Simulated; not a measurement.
# InSe: under pressure, part 3 of 4

Aim: relax InSe at pressures from -1 to 4 GPa within the symmetry of the start, and follow volume, cell shape and gap.

DFT r2SCAN, scalar-relativistic, plane waves, PAW. Earlier steps stand in the parts before.

### 7 1 GPa

Contents of input.yaml:

```yaml
crystal:
  lattice:
    - [5.7963723778, -2.0438515109, -0.0766007545]
    - [5.7963723778, 2.0438515109, -0.0766007545]
    - [-1.6370180382, 0.0, 4.7865710571]
  atoms:
    - { symbol: In, position: [0.8881706647, 0.8881706647, 0.0478327754] }
    - { symbol: In, position: [0.1118293353, 0.1118293353, 0.9521672246] }
    - { symbol: Se, position: [0.6618440438, 0.6618440438, 0.6685497362] }
    - { symbol: Se, position: [0.3381559562, 0.3381559562, 0.3314502638] }
basis:
  ecutwfc: 500
kpoints:
  mp_grid: { grid: [8, 8, 6] }
hamiltonian:
  xc: r2scan
scf:
  occupations: { method: gaussian, width: 0.02 }
output:
  forces: true
  stress: true
  eigenvalues: true
relax:
  adjacent_minimum: "off"
  f_tol: 0.008
  max_steps: 50
  cell: { stress_tol: 0.08, p_target: 1.0 }
```

Run with:

```sh
$ dft run input.yaml --threads 1 --pin off --max-ram 2560MiB --backend cpu --events-out ev --progress --plain --runs-dir out
```

What it wrote:

```text
Warning: RAYON_NUM_THREADS=1 ignored (pool sized by the plan → 1); use --threads N
Engine: dft, x86_64-unknown-linux-gnu
Pseudopotentials: kind: paw
Pseudopotential: In, paw, valence charge 13, recommended cutoff 500 eV (meta_gga), In.paw
Pseudopotential: Se, paw, valence charge 16, recommended cutoff 500 eV (meta_gga), Se.paw
Functional definition: r2SCAN
  parameter k0 = 0.174
  parameter k1 = 0.065
  parameter a1 = 4.9479
  exchange = r2scan_x(k0 = k0, k1 = k1, a1 = a1)
  correlation = r2scan_c
Crystal: 4 atoms, lattice volume = 112.900 Å³
Basis set: ecut = 500 eV, 2859 PW (Γ), exchange–correlation on 180×180×160 points (64 copies of the dense FFT grid, shifted against one another)
Bands: 35, of which v1, the nominal top of the filled ones, is band 29 counted from 1 (28 counted from 0)
Symmetry: 4 space group operations
Space group: C2/m (ITA 12), of the structure as read, at distance tolerance 4.8e-5 Å
k-points: 114 of 384
Non-local potential: In, projectors of the file, l = 0: 2, l = 1: 2, l = 2: 2, l = 3: 2
Non-local potential: Se, projectors of the file, l = 0: 2, l = 1: 2, l = 2: 3, l = 3: 1
PAW form: soft (Blöchl's): semilocal exchange-correlation on the pseudo side does not see the compensation charge
PAW frozen core: In, regenerated for the run's functional (the file was generated under x = pbe(κ = 0.804, μ = 0.2195149727645171), c = pbe(β = 0.06672455060314922))
PAW frozen core: Se, regenerated for the run's functional (the file was generated under x = pbe(κ = 0.804, μ = 0.2195149727645171), c = pbe(β = 0.06672455060314922))
PAW one-centre angular grid: In, 590 points (default); XC on 289 of its mesh's 2783 points in the sphere
PAW one-centre angular grid: Se, 590 points (default); XC on 160 Gauss nodes
Initial density: superposition of atomic densities (neutral atoms: chi_scale 0, normalization atom), corrected by the library's trained network
Initial wavefunctions: pseudopotential atomic-orbital guess
Functional: x = r2scan, c = r2scan; τ floored in thin density (d = 2e-4 eV/Å³)
SCF iter   1: F=—  HF=-22182.478882 eV  |F-HF|=—  |Δ(HF+E_count)|=         —  Δρ=6.84e-3  dr2=4.40e-2  dr2_τ=1.45e-2  ethr=1.77e-3  ⟨swp⟩=7.2  Hψ=17469  notcnv=0
preconditioner: auto → Resta (q_TF=auto, 2.442 Å⁻¹)  ε∞=3.1  [insulator: Δε(μ)=1.553 eV  Ē_g=14.741 eV  σ=0.020 eV  W_gap=1.00  n_scr=32 (ndim 8)  ℏωp=21.5 eV  f_vac=0.047  D(μ)=0.00/eV (n_scr^D=0)  ε∞_Penn≈3.1]
SCF iter   2: F=—  HF=-22182.491331 eV  |F-HF|=—  |Δ(HF+E_count)|=   1.24e-2  Δρ=2.88e-3  dr2=8.35e-3  dr2_τ=3.32e-4  ethr=7.58e-5  ⟨swp⟩=2.3  Hψ=7647  notcnv=0  defer=188
SCF iter   3: F=—  HF=-22182.491621 eV  |F-HF|=—  |Δ(HF+E_count)|=   2.89e-4  Δρ=8.07e-4  dr2=6.81e-4  dr2_τ=1.54e-5  ethr=1.44e-5  ⟨swp⟩=3.0  Hψ=6464  notcnv=0  defer=188
SCF iter   4: F=—  HF=-22182.491760 eV  |F-HF|=—  |Δ(HF+E_count)|=   1.39e-4  Δρ=2.20e-4  dr2=4.69e-5  dr2_τ=1.72e-6  ethr=1.17e-6  ⟨swp⟩=3.0  Hψ=7108  notcnv=0  defer=188
SCF iter   5: F=—  HF=-22182.491771 eV  |F-HF|=—  |Δ(HF+E_count)|=   1.09e-5  Δρ=6.31e-5  dr2=5.18e-6  dr2_τ=1.80e-7  ethr=8.09e-8  ⟨swp⟩=2.0  Hψ=7001  notcnv=0  defer=188
SCF iter   6: F=—  HF=-22182.491773 eV  |F-HF|=—  |Δ(HF+E_count)|=   2.16e-6  Δρ=1.55e-5  dr2=3.49e-7  dr2_τ=8.71e-9  ethr=8.93e-9  ⟨swp⟩=2.0  Hψ=5822  notcnv=0  defer=188
SCF iter   7: F=-22182.491773 eV  HF=-22182.491773 eV  |F-HF|=6.09e-9  |Δ(HF+E_count)|=   2.97e-7  Δρ=3.80e-6  dr2=1.78e-8  dr2_τ=1.10e-9  ethr=1.72e-10  ⟨swp⟩=9.8  Hψ=17671  notcnv=0
SCF 1 converged in 7 iterations: F = -22182.491773 eV  dr2 = 1.78e-8
relax step   1: F+E_penalty+E_count = -22182.49177331 eV  Δ(F+E_penalty+E_count) = +0.000e0 eV  max|allowed force component| = 7.777e-2 eV/Å  Δτ_max = 0.0000 Å  P = +0.543 GPa  Ω = 112.900 Å³  (7 SCF iters, dr2 threshold 1.00e-7 eV, accepted)
Crystal: 4 atoms, lattice volume = 107.353 Å³
Basis set: ecut = 500 eV, 2719 PW (Γ), exchange–correlation on 180×180×160 points (64 copies of the dense FFT grid, shifted against one another)
Initial density: handed on by an earlier stage of this run
Initial wavefunctions: those handed on with the density
iter 1 solved again at ethr=7.42e-5 eV; its pass at ethr=3.10e-3 eV (dr2=4.30e-2 eV) is discarded
SCF iter   1: F=—  HF=-22182.443060 eV  |F-HF|=—  |Δ(HF+E_count)|=         —  Δρ=6.49e-3  dr2=4.26e-2  dr2_τ=6.74e-2  ethr=7.42e-5  ⟨swp⟩=2.4  Hψ=20500  notcnv=0
preconditioner: auto → Resta (q_TF=auto, 2.462 Å⁻¹)  ε∞=3.2  [insulator: Δε(μ)=1.365 eV  Ē_g=14.758 eV  σ=0.020 eV  W_gap=1.00  n_scr=32 (ndim 8)  ℏωp=22.1 eV  f_vac=0.021  D(μ)=0.00/eV (n_scr^D=0)  ε∞_Penn≈3.2]
SCF iter   2: F=—  HF=-22182.450090 eV  |F-HF|=—  |Δ(HF+E_count)|=   7.03e-3  Δρ=3.29e-3  dr2=6.90e-3  dr2_τ=1.74e-4  ethr=7.35e-5  ⟨swp⟩=4.1  Hψ=8305  notcnv=0
SCF iter   3: F=—  HF=-22182.449957 eV  |F-HF|=—  |Δ(HF+E_count)|=   1.33e-4  Δρ=1.11e-3  dr2=7.85e-4  dr2_τ=5.08e-5  ethr=1.19e-5  ⟨swp⟩=2.1  Hψ=7530  notcnv=0
SCF iter   4: F=—  HF=-22182.450365 eV  |F-HF|=—  |Δ(HF+E_count)|=   4.08e-4  Δρ=2.63e-4  dr2=6.50e-5  dr2_τ=1.93e-6  ethr=1.35e-6  ⟨swp⟩=2.0  Hψ=7982  notcnv=0
SCF iter   5: F=—  HF=-22182.450397 eV  |F-HF|=—  |Δ(HF+E_count)|=   3.19e-5  Δρ=9.79e-5  dr2=8.47e-6  dr2_τ=1.62e-7  ethr=1.12e-7  ⟨swp⟩=2.0  Hψ=7296  notcnv=0
SCF iter   6: F=—  HF=-22182.450401 eV  |F-HF|=—  |Δ(HF+E_count)|=   3.84e-6  Δρ=2.08e-5  dr2=5.40e-7  dr2_τ=9.21e-9  ethr=1.46e-8  ⟨swp⟩=2.0  Hψ=7296  notcnv=0
SCF iter   7: F=-22182.450401 eV  HF=-22182.450401 eV  |F-HF|=1.21e-8  |Δ(HF+E_count)|=   5.08e-7  Δρ=4.56e-6  dr2=1.81e-8  dr2_τ=1.26e-9  ethr=6.90e-10  ⟨swp⟩=5.6  Hψ=14865  notcnv=0
SCF 2 converged in 7 iterations: F = -22182.450401 eV  dr2 = 1.81e-8
relax step   2: F+E_penalty+E_count = -22182.45040113 eV  Δ(F+E_penalty+E_count) = +4.137e-2 eV  max|allowed force component| = 2.624e-1 eV/Å  Δτ_max = 0.0974 Å  P = +1.322 GPa  Ω = 107.353 Å³  energy of the carried Pulay correction = +4.022e-4 eV  (7 SCF iters, dr2 threshold 4.00e-7 eV, rejected (line search))
Crystal: 4 atoms, lattice volume = 110.803 Å³
Basis set: ecut = 500 eV, 2809 PW (Γ), exchange–correlation on 180×180×160 points (64 copies of the dense FFT grid, shifted against one another)
iter 1 solved again at ethr=3.88e-5 eV; its pass at ethr=3.10e-3 eV (dr2=2.25e-2 eV) is discarded
SCF iter   1: F=—  HF=-22182.428330 eV  |F-HF|=—  |Δ(HF+E_count)|=         —  Δρ=4.63e-3  dr2=2.22e-2  dr2_τ=3.21e-2  ethr=3.88e-5  ⟨swp⟩=2.5  Hψ=20559  notcnv=0
preconditioner: auto → Resta (q_TF=auto, 2.449 Å⁻¹)  ε∞=3.2  [insulator: Δε(μ)=1.609 eV  Ē_g=14.680 eV  σ=0.020 eV  W_gap=1.00  n_scr=32 (ndim 8)  ℏωp=21.7 eV  f_vac=0.041  D(μ)=0.00/eV (n_scr^D=0)  ε∞_Penn≈3.2]
SCF iter   2: F=—  HF=-22182.486838 eV  |F-HF|=—  |Δ(HF+E_count)|=   5.85e-2  Δρ=2.16e-3  dr2=3.27e-3  dr2_τ=8.47e-5  ethr=3.83e-5  ⟨swp⟩=3.2  Hψ=6536  notcnv=0
SCF iter   3: F=—  HF=-22182.486843 eV  |F-HF|=—  |Δ(HF+E_count)|=   5.00e-6  Δρ=7.04e-4  dr2=3.47e-4  dr2_τ=2.89e-5  ethr=5.64e-6  ⟨swp⟩=2.0  Hψ=7527  notcnv=0
SCF iter   4: F=—  HF=-22182.487035 eV  |F-HF|=—  |Δ(HF+E_count)|=   1.92e-4  Δρ=1.89e-4  dr2=3.35e-5  dr2_τ=1.11e-6  ethr=5.99e-7  ⟨swp⟩=2.0  Hψ=7968  notcnv=0
SCF iter   5: F=—  HF=-22182.487057 eV  |F-HF|=—  |Δ(HF+E_count)|=   2.21e-5  Δρ=6.88e-5  dr2=4.16e-6  dr2_τ=9.46e-8  ethr=5.78e-8  ⟨swp⟩=2.0  Hψ=7296  notcnv=0
SCF iter   6: F=—  HF=-22182.487052 eV  |F-HF|=—  |Δ(HF+E_count)|=   5.06e-6  Δρ=1.43e-5  dr2=2.28e-7  dr2_τ=5.20e-9  ethr=7.16e-9  ⟨swp⟩=3.0  Hψ=7296  notcnv=0
SCF iter   7: F=—  HF=-22182.487053 eV  |F-HF|=—  |Δ(HF+E_count)|=   2.60e-7  Δρ=2.98e-6  dr2=8.67e-9  dr2_τ=1.27e-9  ethr=3.93e-10  ⟨swp⟩=2.0  Hψ=5041  notcnv=0
SCF iter   8: F=—  HF=-22182.487053 eV  |F-HF|=—  |Δ(HF+E_count)|=   6.98e-9  Δρ=8.99e-7  dr2=8.92e-10  dr2_τ=1.08e-10  ethr=1.49e-11  ⟨swp⟩=2.0  Hψ=6156  notcnv=0
SCF iter   9: F=-22182.487053 eV  HF=-22182.487053 eV  |F-HF|=2.18e-11  |Δ(HF+E_count)|=  5.31e-10  Δρ=2.43e-7  dr2=8.58e-11  dr2_τ=2.76e-12  ethr=1.00e-12  ⟨swp⟩=5.0  Hψ=13990  notcnv=0
SCF 3 converged in 9 iterations: F = -22182.487053 eV  dr2 = 8.58e-11
relax step   3: F+E_penalty+E_count = -22182.48705268 eV  Δ(F+E_penalty+E_count) = +4.721e-3 eV  max|allowed force component| = 1.631e-2 eV/Å  Δτ_max = 0.0310 Å  P = +0.823 GPa  Ω = 110.803 Å³  energy of the carried Pulay correction = +1.497e-4 eV  (9 SCF iters, accepted)
[... 11 lines left out ...]
relax step   4: F+E_penalty+E_count = -22182.48097144 eV  Δ(F+E_penalty+E_count) = +6.081e-3 eV  max|allowed force component| = 4.633e-2 eV/Å  Δτ_max = 0.0303 Å  P = +0.971 GPa  Ω = 108.696 Å³  energy of the carried Pulay correction = +3.030e-4 eV  (6 SCF iters, dr2 threshold 4.00e-7 eV, accepted)
[... 10 lines left out ...]
relax step   5: F+E_penalty+E_count = -22182.47713042 eV  Δ(F+E_penalty+E_count) = +3.841e-3 eV  max|allowed force component| = 8.703e-2 eV/Å  Δτ_max = 0.0316 Å  P = +0.683 GPa  Ω = 107.677 Å³  energy of the carried Pulay correction = +3.782e-4 eV  (6 SCF iters, dr2 threshold 1.40e-7 eV, accepted)
[... 11 lines left out ...]
relax step   6: F+E_penalty+E_count = -22182.47346033 eV  Δ(F+E_penalty+E_count) = +3.670e-3 eV  max|allowed force component| = 2.287e-2 eV/Å  Δτ_max = 0.0161 Å  P = +1.069 GPa  Ω = 106.921 Å³  energy of the carried Pulay correction = +4.344e-4 eV  (6 SCF iters, dr2 threshold 4.00e-7 eV, accepted)
[... 9 lines left out ...]
relax step   7: F+E_penalty+E_count = -22182.47396557 eV  Δ(F+E_penalty+E_count) = -5.052e-4 eV  max|allowed force component| = 2.471e-3 eV/Å  Δτ_max = 0.0046 Å  P = +1.007 GPa  Ω = 106.961 Å³  energy of the carried Pulay correction = +4.314e-4 eV  (5 SCF iters, dr2 threshold 8.87e-8 eV, accepted)
Basis set: ecut = 500 eV, 2759 PW (Γ), exchange–correlation on 192×192×144 points (64 copies of the dense FFT grid, shifted against one another)
Initial wavefunctions: pseudopotential atomic-orbital guess (no wavefunctions were taken with the density)
iter 1 solved again at ethr=1.86e-7 eV; its pass at ethr=3.10e-3 eV (dr2=1.08e-4 eV) is discarded
SCF iter   1: F=—  HF=-22182.473713 eV  |F-HF|=—  |Δ(HF+E_count)|=         —  Δρ=4.87e-5  dr2=2.12e-7  dr2_τ=1.16e-6  ethr=1.86e-7  ⟨swp⟩=3.7  Hψ=27103  notcnv=0
preconditioner: auto → Resta (q_TF=auto, 2.464 Å⁻¹)  ε∞=3.3  [insulator: Δε(μ)=1.368 eV  Ē_g=14.750 eV  σ=0.020 eV  W_gap=1.00  n_scr=32 (ndim 8)  ℏωp=22.1 eV  f_vac=0.018  D(μ)=0.00/eV (n_scr^D=0)  ε∞_Penn≈3.3]
SCF iter   2: F=—  HF=-22182.473720 eV  |F-HF|=—  |Δ(HF+E_count)|=   6.70e-6  Δρ=2.49e-5  dr2=5.95e-8  dr2_τ=1.03e-7  ethr=3.65e-10  ⟨swp⟩=2.0  Hψ=6442  notcnv=0
SCF iter   3: F=—  HF=-22182.473722 eV  |F-HF|=—  |Δ(HF+E_count)|=   2.54e-6  Δρ=3.35e-6  dr2=3.40e-9  dr2_τ=1.61e-9  ethr=1.03e-10  ⟨swp⟩=2.0  Hψ=6145  notcnv=0
SCF iter   4: F=—  HF=-22182.473722 eV  |F-HF|=—  |Δ(HF+E_count)|=   3.02e-8  Δρ=6.21e-7  dr2=3.53e-10  dr2_τ=4.16e-11  ethr=5.86e-12  ⟨swp⟩=2.0  Hψ=7296  notcnv=0
SCF iter   5: F=-22182.473722 eV  HF=-22182.473722 eV  |F-HF|=2.98e-10  |Δ(HF+E_count)|=  8.77e-10  Δρ=3.03e-7  dr2=6.40e-11  dr2_τ=1.02e-11  ethr=1.00e-12  ⟨swp⟩=4.9  Hψ=13445  notcnv=0
SCF 8 converged in 5 iterations: F = -22182.473722 eV  dr2 = 6.40e-11
relax step   8: F+E_penalty+E_count = -22182.47372209 eV  Δ(F+E_penalty+E_count) = +2.435e-4 eV  max|allowed force component| = 2.351e-3 eV/Å  Δτ_max = 0.0000 Å  P = +1.005 GPa  Ω = 106.961 Å³  stress off target by 1.67e-2 GPa  SCF on the basis re-selected at this cell (its energy is not comparable with the rows above)  (5 SCF iters)
basis re-selected at this cell: Δ(F+E_penalty+E_count) = +2.435e-4 eV, ΔP = -0.003 GPa vs the last step (what re-selecting the basis moved, of the pressure what is left beyond the Pulay correction that the steps carried, after the strain that the cell walked since its last selection, with what the two solves' SCF thresholds leave and, on support functions, any second-order correction that the steps lacked; it is no measure of the basis error at this ecutwfc). The dense FFT grid was sized anew with the basis: this SCF ran on 48×48×36 points, the steps before it on 45×45×40, so part of this shift can come from that change (see relax.cell in the input reference). This SCF's stress stands 1.67e-2 GPa from its target on what of the cell is left free (relax.cell.stress_tol is 8.00e-2 GPa) and its largest allowed force component is 2.35e-3 eV/Å (relax.f_tol is 8.00e-3 eV/Å): within both
SCF converged after 5 iterations
Free energy (F): -22182.473722 eV
Harris-Foulkes:  -22182.473722 eV  (|F-HF|=2.98e-10)
Internal energy: -22182.473722 eV  (E = F + TS)
E sigma→0 (E₀):  -22182.473722 eV
Fermi energy:    8.574277 eV
--- Per-component energies (eV) ---
  E_band       = -887.520266
  E_kinetic    = 723.273219
  E_local      = -7443.275363  (includes V_loc(G=0)·N_el)
  E_nonlocal   = -454.905082
  E_hartree    = 3449.460774
  E_xc         = -598.503609
  E_vxc        = -424.396141  (∫ρ·V_xc dr)
  E_paw        = -12219.108270  (= ΣΔE_a)
  E_vpaw       = -211.994469  (= ΣTr[D̂ρ^β])
  E_aug_tail   = -0.000393  (compensation charges beyond the density's cutoff)
  E_vtau       = 24.856421  (kinetic-family band-sum trace: ∫τ·v_τ [+ j·A + Jᵃ·Aᵃ] dr)
  E_ewald      = -5637.816549
  E_core_change = -1.598449  (= ΣΔE_core)
  E_smearing   = -0.000000  (= −TS)
  E_closure    = 0.000000  (closes the sum)
  Σ components = -22182.473722   (vs F -22182.473722, Δ=0.00e0)
--- Forces (eV/Å), atoms counted from 1 ---
  atom   1  In     0.00149611     0.00000000    -0.00235145
  atom   2  In    -0.00149611     0.00000000     0.00235145
  atom   3  Se     0.00142685     0.00000000    -0.00115282
  atom   4  Se    -0.00142685     0.00000000     0.00115282
  max |Σ_I F_I| component: 2.17e-19 eV/Å
--- Stress (GPa, compression-positive) ---
        0.997158       0.000000      -0.012682
        0.000000       1.007975       0.000000
       -0.012683       0.000000       1.008508
  P = ⅓ Tr σ = 1.0045 GPa (10.045 kbar)
--- Band table (eV; the first three rows and the last of 114) ---
  k-point 0: bands = ["-39.9785", "-39.9779", "-39.9772", "-39.9768", "-39.9554", "-39.9550", "-39.9520", "-39.9516", "-39.9418", "-39.9418", "-7.2630", "-7.1468", "-6.9325", "-6.9096", "-6.8684", "-6.8673", "-6.8204", "-6.7446", "-6.7247", "-6.5656", "-6.0032", "-4.0480", "3.2821", "3.7167", "4.2001", "5.3720", "5.6044", "6.2122", "6.5034", "10.9333", "11.4781", "12.1652", "13.2085", "13.7953", "13.8046"]
  k-point 1: bands = ["-39.9785", "-39.9779", "-39.9772", "-39.9768", "-39.9554", "-39.9550", "-39.9520", "-39.9516", "-39.9418", "-39.9418", "-7.2669", "-7.1461", "-6.9340", "-6.9076", "-6.8706", "-6.8680", "-6.8196", "-6.7442", "-6.7234", "-6.5687", "-5.8769", "-4.1748", "2.8188", "3.5386", "4.2031", "5.6773", "5.8490", "6.5583", "6.8595", "10.5733", "10.6135", "12.5700", "12.6903", "13.7313", "14.8260"]
  k-point 2: bands = ["-39.9785", "-39.9779", "-39.9772", "-39.9768", "-39.9553", "-39.9551", "-39.9519", "-39.9516", "-39.9418", "-39.9418", "-7.2731", "-7.1451", "-6.9369", "-6.9029", "-6.8769", "-6.8660", "-6.8182", "-6.7436", "-6.7215", "-6.5748", "-5.5412", "-4.5131", "2.1586", "3.0474", "4.8891", "5.8583", "6.5648", "6.6329", "7.4392", "9.7345", "10.0659", "12.0773", "12.6283", "14.6001", "14.8129"]
  k-point 113: bands = ["-39.9787", "-39.9777", "-39.9774", "-39.9766", "-39.9553", "-39.9551", "-39.9519", "-39.9517", "-39.9419", "-39.9417", "-7.2504", "-7.0657", "-7.0027", "-6.9736", "-6.9047", "-6.8729", "-6.8234", "-6.7782", "-6.6424", "-6.5632", "-5.4611", "-4.4448", "1.5018", "2.6492", "5.4770", "6.1587", "6.3504", "6.8857", "7.4205", "10.3914", "11.3906", "11.4927", "12.5880", "13.6287", "14.2050"]
--- Relaxed structure (7 steps of the walk, 6 accepted, 1 SCFs on fresh bases) ---
  F+E_penalty+E_count = -22182.47372209 eV   max|allowed force component| = 2.351e-3 eV/Å   (the final SCF, on the basis selected at the relaxed cell)
  cell:  # Å, volume = 106.9607 Å³
    - [5.863418595384812, -2.051402559069127, -0.029038598174388447]
    - [5.863418595384812, 2.051402559069127, -0.029038598174388544]
    - [-1.6210686022079663, -1.1068018717067555e-16, 4.454264890633898]
  atoms:
    - { symbol: In, position: [0.887106102161884, 0.887106102161884, 0.03733416439684797] }
    - { symbol: In, position: [0.11289389783811596, 0.11289389783811594, 0.9626658356031521] }
    - { symbol: Se, position: [0.6579631787247341, 0.6579631787247341, 0.6513702086853226] }
    - { symbol: Se, position: [0.34203682127526586, 0.3420368212752659, 0.34862979131467764] }
```

It took 4.5 min on 1 thread of Intel Xeon Platinum 8375C at 2.90GHz (Ice Lake), shared host; peak memory 1.1 GiB.

Step by step:

```csv
step,E - E(step 1) (eV/cell),largest force component (eV/Å),pressure (GPa),volume (Å³)
1,0.0000,0.0778,0.54,112.90
2,0.0414,0.2624,1.32,107.35
3,0.0047,0.0163,0.82,110.80
4,0.0108,0.0463,0.97,108.70
5,0.0146,0.0870,0.68,107.68
6,0.0183,0.0229,1.07,106.92
7,0.0178,0.0025,1.01,106.96
8,0.0181,0.0024,1.00,106.96
```

Step 1 is the start. Step 8 repeats the geometry before it on a plane-wave basis chosen anew for that cell, so its energy need not be comparable with the rows above. Step 2 was tried and not accepted.

Lengths and angles in the start's conventional setting:

«Before» is this run's own start.

|  | before | after | change |
| --- | --- | --- | --- |
| a (Å) | 11.594 | 11.727 | +1.1 % |
| b (Å) | 4.088 | 4.103 | +0.4 % |
| c (Å) | 5.059 | 4.740 | -6.3 % |
| β (°) | 109.64 | 110.28 | +0.6 % |
| volume (Å³/atom) | 28.22 | 26.74 | -5.3 % |
| shortest distance (Å) | 2.670 | 2.676 | +0.2 % |
| space group (0.01 Å) | C2/m | C2/m | same |

Forces and stress were held to the start's 4 operations: a distortion of lower symmetry was not tested.

### 8 Seeking the band edges at 1 GPa

Contents of input.yaml:

```yaml
crystal:
  lattice:
    - [5.8634185954, -2.0514025591, -0.0290385982]
    - [5.8634185954, 2.0514025591, -0.0290385982]
    - [-1.6210686022, 0.0, 4.4542648906]
  atoms:
    - { symbol: In, position: [0.8871061022, 0.8871061022, 0.0373341644] }
    - { symbol: In, position: [0.1128938978, 0.1128938978, 0.9626658356] }
    - { symbol: Se, position: [0.6579631787, 0.6579631787, 0.6513702087] }
    - { symbol: Se, position: [0.3420368213, 0.3420368213, 0.3486297913] }
basis:
  ecutwfc: 500
kpoints:
  mp_grid: { grid: [8, 8, 6] }
  band_path: { path: [VBM, CBM], npoints: 2 }
hamiltonian:
  xc: r2scan
scf:
  occupations: { method: gaussian, width: 0.02 }
output:
  forces: true
  stress: true
  eigenvalues: true
checkpoint:
  read: start.run
  write: ck
  compress: false
  write_wavefunctions: false
  write_every: 100000
```

Run with:

```sh
$ dft run input.yaml --threads 1 --pin off --max-ram 2560MiB --backend cpu --events-out ev --progress --plain --runs-dir out
```

What it wrote, shortened:

```text
Warning: RAYON_NUM_THREADS=1 ignored (pool sized by the plan → 1); use --threads N
[...]
[... 4 set-up lines as earlier in the session ...]
[...]
Crystal: 4 atoms, lattice volume = 106.961 Å³
[...]
--- Forces (eV/Å), atoms counted from 1 ---
  atom   1  In     0.00149642     0.00000000    -0.00235170
  atom   2  In    -0.00149642    -0.00000000     0.00235170
  atom   3  Se     0.00142631     0.00000000    -0.00115478
  atom   4  Se    -0.00142631    -0.00000000     0.00115478
[...]
--- Stress (GPa, compression-positive) ---
        0.997160      -0.000000      -0.012683
       -0.000000       1.007974       0.000000
       -0.012683       0.000000       1.008512
  P = ⅓ Tr σ = 1.0045 GPa (10.045 kbar)
--- Band table (eV; the first three rows and the last of 114) ---
[...]
```

It took 76 s on 1 thread of Intel Xeon Platinum 8375C at 2.90GHz (Ice Lake), shared host; peak memory 1 GiB.

Valence top (0.297, 0.297, -0.328), conduction bottom (0.393, 0.393, -0.047) in fractional k; the gap is 1.329 eV.

(Continued in part 4 of 4.)
